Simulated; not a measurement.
The system is Si2Ru.

```
Ru Si
1.0
     0.00000    2.84129    2.84129
     2.84129    0.00000    2.84129
     2.84129    2.84129    0.00000
Ru Si
1 2
Cartesian
  0.0000 0.0000 0.0000
  4.2619 4.2619 4.2619
  1.4206 1.4206 1.4206
```

The cell comes from a database or a generator and needn't be the stable form of this composition.

Base run:

| Property | Result |
| --- | --- |
| Program | unnamed code |
| Functional | LDA |
| Potentials or basis | built-in PAW |
| Cutoff | 420 eV (not typed: the program's choice for these potentials) |
| k mesh | 8 × 8 × 8 |
| Occupations | fermi-dirac, width 0.05 eV |
| Spin | no spin polarisation |

Its results: band gap on the k mesh none (metal or under the smearing width); pressure -7.8 GPa.

Q: The run is repeated on the same cell with these changes: functional from LDA to PBEsol. What comes out?

A: Band gap on the k mesh none (metal or under the smearing width); pressure -5.0 GPa.

PBEsol binds less tightly than LDA, so the same cell stands under more pressure.

Caveats: the PAW data sets come from PBE, with cores solved anew for the run's functional, which leaves a small shift of forces and pressure.

Wall-clock times with 3 atoms in the input: LDA band structure, 3.3 s; PBEsol band structure, 4.3 s. They ran on one thread of Intel Xeon at 2.3 GHz. This isn't a like-for-like benchmark. The hosts were shared with other jobs. The program was a development build.
